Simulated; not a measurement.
# Ge₂H₃F₃: a spread of methods and bases

Aim: run Ge₂H₃F₃ under a spread of inputs, and see what each costs and gives.

The runs use an electronic-structure code, Gaussian basis; the settings change from run to run.

## 1. The relaxed structure

The structure was relaxed beforehand with PBE0-D4 in a triple-zeta def2 set.

SMILES `[F][Ge]([F])([F])[GeH3]`, 8 atoms, charge 0, spin multiplicity 1.

Atoms are counted from 1 here; the program's logs count them from 0.

Bond lengths: F1–Ge2 1.720 Å, Ge2–F3 1.720 Å, Ge2–F4 1.720 Å, Ge2–Ge5 2.419 Å, Ge5–H6 1.529 Å, Ge5–H7 1.529 Å, Ge5–H8 1.529 Å. Angles: F1–Ge2–F3 104.8°, F1–Ge2–F4 104.8°, F1–Ge2–Ge5 113.9°, F3–Ge2–F4 104.8°, F3–Ge2–Ge5 113.8°, F4–Ge2–Ge5 113.9°, Ge2–Ge5–H6 107.1°, Ge2–Ge5–H7 107.1°, Ge2–Ge5–H8 107.1°, H6–Ge5–H7 111.8°, H6–Ge5–H8 111.8°, H7–Ge5–H8 111.8°.

## 2. SVWN5/STO-3G

This run has finite nuclei, the search for lower states set to full.

Contents of in.yaml:

```yaml
crystal:
  periodic: [false, false, false]
  atoms:
    - {symbol: F, position_ang: [1.396374, -1.034652, 1.662118]}
    - {symbol: Ge, position_ang: [0.579629, -0.956114, 0.150998]}
    - {symbol: F, position_ang: [-0.401068, -2.367925, 0.109184]}
    - {symbol: F, position_ang: [1.803506, -1.237907, -1.023505]}
    - {symbol: Ge, position_ang: [-0.650424, 1.098952, -0.191053]}
    - {symbol: H, position_ang: [-1.688112, 1.192426, 0.927916]}
    - {symbol: H, position_ang: [0.360698, 2.243797, -0.123602]}
    - {symbol: H, position_ang: [-1.308504, 1.004223, -1.567855]}
basis:
  gaussian: {orbitals: STO-3G, nuclear_model: gaussian}
hamiltonian: {xc: {name: SVWN5}}
scf: {lower_state_search: full}
```

Launch:

```sh
> dft run in.yaml --threads 4 --pin off --events-out ev --progress --plain --max-ram 10444MiB
```

Standard output:

```text
Functional definition: SVWN5
  name "SVWN5"
  cite "Dirac, Proc. Camb. Phil. Soc. 26, 376 (1930) doi:10.1017/S0305004100016108"
  cite "Slater, Phys. Rev. 81, 385 (1951) doi:10.1103/PhysRev.81.385"
  cite "Vosko, Wilk & Nusair, Can. J. Phys. 58, 1200 (1980) doi:10.1139/p80-159"
  exchange = slater_x
  correlation = vwn5_c
632 factors; integrals over basis functions are off by at most 2.8e-5 eV
mean field evaluation 1: about -119415.2469 eV, gradient 2.5e2 eV
mean field evaluation 2: about -119415.2193 eV, gradient 2.5e2 eV
mean field evaluation 4: about -118821.0848 eV, gradient 4.0e2 eV
mean field evaluation 8: about -119578.4129 eV, gradient 3.9e0 eV
mean field evaluation 16: about -119578.4088 eV, gradient 1.5e-3 eV
mean field evaluation 32: about -119443.2484 eV, gradient 2.4e2 eV
mean field evaluation 64: about -119551.3363 eV, gradient 6.8e1 eV
mean field -119578.40883862 eV, -4394.4254716626 hartree, gradient 3.7e-5 eV, S^2 0.000000; 1 other end points of the search recorded, 0 dependent functions left out
reference -119578.40885510 eV, -4394.4254722683 hartree; 47, 47 occupied and 7, 7 virtual orbitals, 632 factors
Total energy: -119578.40885510 eV, -4394.4254722683 hartree
```

Wall time 0.75 s (4 threads of Arm Neoverse V2, shared host).

## 3. wB97X-V/cc-pVTZ

Options: atoms shaken by 0.08 Å, high accuracy.

Contents of in.yaml:

```yaml
crystal:
  periodic: [false, false, false]
  atoms:
    - {symbol: F, position_ang: [1.401170, -1.037809, 1.525016]}
    - {symbol: Ge, position_ang: [0.553535, -1.006532, 0.317777]}
    - {symbol: F, position_ang: [-0.398210, -2.321658, 0.145257]}
    - {symbol: F, position_ang: [1.772373, -1.219109, -0.945303]}
    - {symbol: Ge, position_ang: [-0.674365, 1.169505, -0.285893]}
    - {symbol: H, position_ang: [-1.545927, 1.224082, 0.860579]}
    - {symbol: H, position_ang: [0.270285, 2.319007, -0.028307]}
    - {symbol: H, position_ang: [-1.481522, 1.004289, -1.555931]}
basis:
  gaussian: {orbitals: cc-pVTZ}
hamiltonian: {xc: {name: wB97X-V}}
accuracy: high
output: {forces: true}
```

Launched as before.

Standard output, shortened:

```text
Functional definition: wB97X-V
  name "wB97X-V"
  cite "Mardirossian & Head-Gordon, Phys. Chem. Chem. Phys. 16, 9904 (2014) doi:10.1039/C3CP54374A"
  cite "Becke, J. Chem. Phys. 107, 8554 (1997) doi:10.1063/1.475007"
  cite "Vydrov & Van Voorhis, J. Chem. Phys. 133, 244103 (2010) doi:10.1063/1.3521275"
[...]
      + integral(e_c_pw_opposite_spin*poly(b97_u_opposite, cos0, cos1)) + vv10(b, c)
3608 factors; integrals over basis functions are off by at most 1.1e-8 eV
463 factors; integrals over basis functions are off by at most 1.8e-9 eV
[...]
mean field -121229.68028865 eV, -4455.1085781792 hartree, gradient 6.6e-8 eV, S^2 0.000000; 0 other end points of the search recorded, 0 dependent functions left out
[...]
reference -121229.68028842 eV, -4455.1085781709 hartree; 47, 47 occupied and 171, 171 virtual orbitals, 3608 factors
Total energy: -121229.68028842 eV, -4455.1085781709 hartree
Atom 0 at     1.401170    -1.037809     1.525016 Å, force     8.145374    -0.573141    12.562282 eV/Å
Atom 1 at     0.553535    -1.006532     0.317777 Å, force    -6.016080     4.555455   -13.664498 eV/Å
Atom 2 at    -0.398210    -2.321658     0.145257 Å, force    -1.991311    -2.918772     0.031347 eV/Å
Atom 3 at     1.772373    -1.219109    -0.945303 Å, force    -0.498404    -0.031194     0.370916 eV/Å
Atom 4 at    -0.674365     1.169505    -0.285893 Å, force     1.355944    -1.554561     0.018078 eV/Å
Atom 5 at    -1.545927     1.224082     0.860579 Å, force    -1.506682     0.159169     1.428565 eV/Å
Atom 6 at     0.270285     2.319007    -0.028307 Å, force     0.291742     0.217617    -0.519810 eV/Å
Atom 7 at    -1.481522     1.004289    -1.555931 Å, force     0.219416     0.145426    -0.226879 eV/Å
Dipole moment:    -0.403450     0.557798     0.152296 e Å
```

It took 45 s on 4 threads of Arm Neoverse V2, shared host; peak memory 1.8 GiB.

Largest force 15.610 eV/Å, dipole 3.39 D.

## 4. revPBE0/def2-SVPD

Options: atoms shaken by 0.08 Å, high accuracy, the search for lower states set to light.

Contents of in.yaml:

```yaml
crystal:
  periodic: [false, false, false]
  atoms:
    - {symbol: F, position_ang: [1.308325, -1.067302, 1.591642]}
    - {symbol: Ge, position_ang: [0.582339, -0.963394, 0.266830]}
    - {symbol: F, position_ang: [-0.478048, -2.409928, 0.056280]}
    - {symbol: F, position_ang: [1.786046, -1.248868, -1.029076]}
    - {symbol: Ge, position_ang: [-0.712959, 0.982737, -0.089909]}
    - {symbol: H, position_ang: [-1.672823, 1.114946, 1.112076]}
    - {symbol: H, position_ang: [0.364421, 2.258011, -0.078553]}
    - {symbol: H, position_ang: [-1.243813, 0.860409, -1.656426]}
basis:
  gaussian: {orbitals: def2-SVPD}
hamiltonian: {xc: {name: revPBE0}}
accuracy: high
scf: {lower_state_search: light}
output: {forces: true}
```

Same command.

Standard output, shortened:

```text
Functional definition: revPBE0
  name "revPBE0"
  cite "Zhang & Yang, Phys. Rev. Lett. 80, 890 (1998) doi:10.1103/PhysRevLett.80.890"
  cite "Adamo & Barone, J. Chem. Phys. 110, 6158 (1999) doi:10.1063/1.478522"
  cite "Perdew, Burke & Ernzerhof, Phys. Rev. Lett. 77, 3865 (1996) doi:10.1103/PhysRevLett.77.3865"
[...]
3346 factors; integrals over basis functions are off by at most 4.3e-9 eV
[...]
mean field -121205.86117090 eV, -4454.2332417470 hartree, gradient 9.6e-8 eV, S^2 0.000000; 0 other end points of the search recorded, 0 dependent functions left out
[...]
reference -121205.86117539 eV, -4454.2332419120 hartree; 47, 47 occupied and 122, 122 virtual orbitals, 3346 factors
Total energy: -121205.86117539 eV, -4454.2332419120 hartree
Atom 0 at     1.308325    -1.067302     1.591642 Å, force     5.693239    -1.066731    10.239616 eV/Å
Atom 1 at     0.582339    -0.963394     0.266830 Å, force    -5.454142    -0.788455   -11.319141 eV/Å
Atom 2 at    -0.478048    -2.409928     0.056280 Å, force     0.759464     0.933187     0.382327 eV/Å
Atom 3 at     1.786046    -1.248868    -1.029076 Å, force    -0.586785     0.248408     0.871745 eV/Å
Atom 4 at    -0.712959     0.982737    -0.089909 Å, force     0.609031     1.860981    -1.617433 eV/Å
Atom 5 at    -1.672823     1.114946     1.112076 Å, force    -0.116595    -0.012327    -0.388313 eV/Å
Atom 6 at     0.364421     2.258011    -0.078553 Å, force    -1.115139    -1.296768     0.063551 eV/Å
Atom 7 at    -1.243813     0.860409    -1.656426 Å, force     0.210926     0.121704     1.767648 eV/Å
Dipole moment:    -0.363174     0.746112     0.219136 e Å
```

It took 11 s on 4 threads of Arm Neoverse V2, shared host; peak memory 1 GiB.

Largest force 12.589 eV/Å, dipole 4.12 D.

## 5. wPBEh/def2-TZVPD

Set apart from the defaults: charge +1, multiplicity 2, a grid of angular degree 11.

Contents of in.yaml:

```yaml
crystal:
  periodic: [false, false, false]
  atoms:
    - {symbol: F, position_ang: [1.396374, -1.034652, 1.662118]}
    - {symbol: Ge, position_ang: [0.579629, -0.956114, 0.150998]}
    - {symbol: F, position_ang: [-0.401068, -2.367925, 0.109184]}
    - {symbol: F, position_ang: [1.803506, -1.237907, -1.023505]}
    - {symbol: Ge, position_ang: [-0.650424, 1.098952, -0.191053]}
    - {symbol: H, position_ang: [-1.688112, 1.192426, 0.927916]}
    - {symbol: H, position_ang: [0.360698, 2.243797, -0.123602]}
    - {symbol: H, position_ang: [-1.308504, 1.004223, -1.567855]}
basis:
  gaussian: {orbitals: def2-TZVPD, final_grid: {core_spheres: 5, valence_spheres: 4, degree: 11}}
total_charge: 1
magnetization: {spin_polarized: true, initial_magnetization: 1}
hamiltonian: {xc: {name: wPBEh}}
output: {forces: true}
```

The command is unchanged.

Standard output, shortened:

```text
Functional definition: wPBEh
  name "wPBEh"
  cite "Heyd, Scuseria & Ernzerhof, J. Chem. Phys. 118, 8207 (2003) doi:10.1063/1.1564060"
  cite "Krukau, Vydrov, Izmaylov & Scuseria, J. Chem. Phys. 125, 224106 (2006) doi:10.1063/1.2404663"
  cite "Heyd & Scuseria, J. Chem. Phys. 120, 7274 (2004) doi:10.1063/1.1668634"
  cite "Ernzerhof & Perdew, J. Chem. Phys. 109, 3313 (1998) doi:10.1063/1.476928"
  cite "Perdew, Burke & Ernzerhof, Phys. Rev. Lett. 77, 3865 (1996) doi:10.1103/PhysRevLett.77.3865"
  parent pbe
[...]
1596 factors; their error is unknown
127 factors; integrals over basis functions are off by at most 4.2e-6 eV
[...]
mean field -121210.00662776 eV, -4454.3855844768 hartree, gradient 3.7e-5 eV, S^2 0.755078; 2 other end points of the search recorded, 0 dependent functions left out
[...]
reference -121210.00667078 eV, -4454.3855860579 hartree; 47, 46 occupied and 208, 209 virtual orbitals, 1596 factors
Total energy: -121210.00667078 eV, -4454.3855860579 hartree
Atom 0 at     1.396374    -1.034652     1.662118 Å, force    -0.632581     0.598696    -0.633471 eV/Å
Atom 1 at     0.579629    -0.956114     0.150998 Å, force     2.363453    -3.821678     0.784290 eV/Å
Atom 2 at    -0.401068    -2.367925     0.109184 Å, force    -0.027033     1.075654    -0.130738 eV/Å
Atom 3 at     1.803506    -1.237907    -1.023505 Å, force    -0.802202     0.678483     0.267681 eV/Å
Atom 4 at    -0.650424     1.098952    -0.191053 Å, force    -1.786645     2.951397    -0.530338 eV/Å
Atom 5 at    -1.688112     1.192426     0.927916 Å, force     0.139236    -0.552230     0.280691 eV/Å
Atom 6 at     0.360698     2.243797    -0.123602 Å, force     0.516993    -0.358723     0.087044 eV/Å
Atom 7 at    -1.308504     1.004223    -1.567855 Å, force     0.228779    -0.571597    -0.125159 eV/Å
Dipole moment:    -0.609838     1.020192    -0.168662 e Å
```

Wall time 14 s (4 threads of Arm Neoverse V2, shared host); peak memory 1.4 GiB.

Largest force 4.561 eV/Å, ⟨S²⟩ 0.755.

## 6. BLYP/STO-3G

Set apart from the defaults: density fitting with def2-universal-jkfit.

Edit in.yaml of step 5 so:

```diff
@@ -12,6 +12,3 @@
 basis:
-  gaussian: {orbitals: def2-TZVPD, final_grid: {core_spheres: 5, valence_spheres: 4, degree: 11}}
-total_charge: 1
-magnetization: {spin_polarized: true, initial_magnetization: 1}
-hamiltonian: {xc: {name: wPBEh}}
-output: {forces: true}
+  gaussian: {orbitals: STO-3G, fitting: {mean_field: def2-universal-jkfit}}
+hamiltonian: {xc: {name: BLYP}}
```

Launched as before.

Standard output:

```text
Functional definition: BLYP
  name "BLYP"
  cite "Becke, Phys. Rev. A 38, 3098 (1988) doi:10.1103/PhysRevA.38.3098"
  cite "Lee, Yang & Parr, Phys. Rev. B 37, 785 (1988) doi:10.1103/PhysRevB.37.785"
  parameter beta = 0.0042
  parameter a = 0.04918
  parameter b = 0.132
  parameter c = 0.2533
  parameter d = 0.349
  exchange = b88_x(beta = beta)
  correlation = lyp_c(a = a, b = b, c = c, d = d)
817 factors; integrals over basis functions are off by at most 1.6e-2 eV
mean field evaluation 1: about -119637.8451 eV, gradient 2.6e2 eV
mean field evaluation 2: about -119674.3417 eV, gradient 1.4e2 eV
mean field evaluation 4: about -119774.5626 eV, gradient 7.2e1 eV
mean field evaluation 8: about -119807.6469 eV, gradient 1.6e0 eV
mean field evaluation 16: about -119807.6430 eV, gradient 9.9e-5 eV
mean field -119807.64297282 eV, -4402.8496707139 hartree, gradient 1.7e-5 eV, S^2 0.000000; 0 other end points of the search recorded, 0 dependent functions left out
reference -119807.64318775 eV, -4402.8496786125 hartree; 47, 47 occupied and 7, 7 virtual orbitals, 817 factors
Total energy: -119807.64318775 eV, -4402.8496786125 hartree
```

Wall time 0.5 s (4 threads of Arm Neoverse V2, shared host).

[end of part 1 of 2]
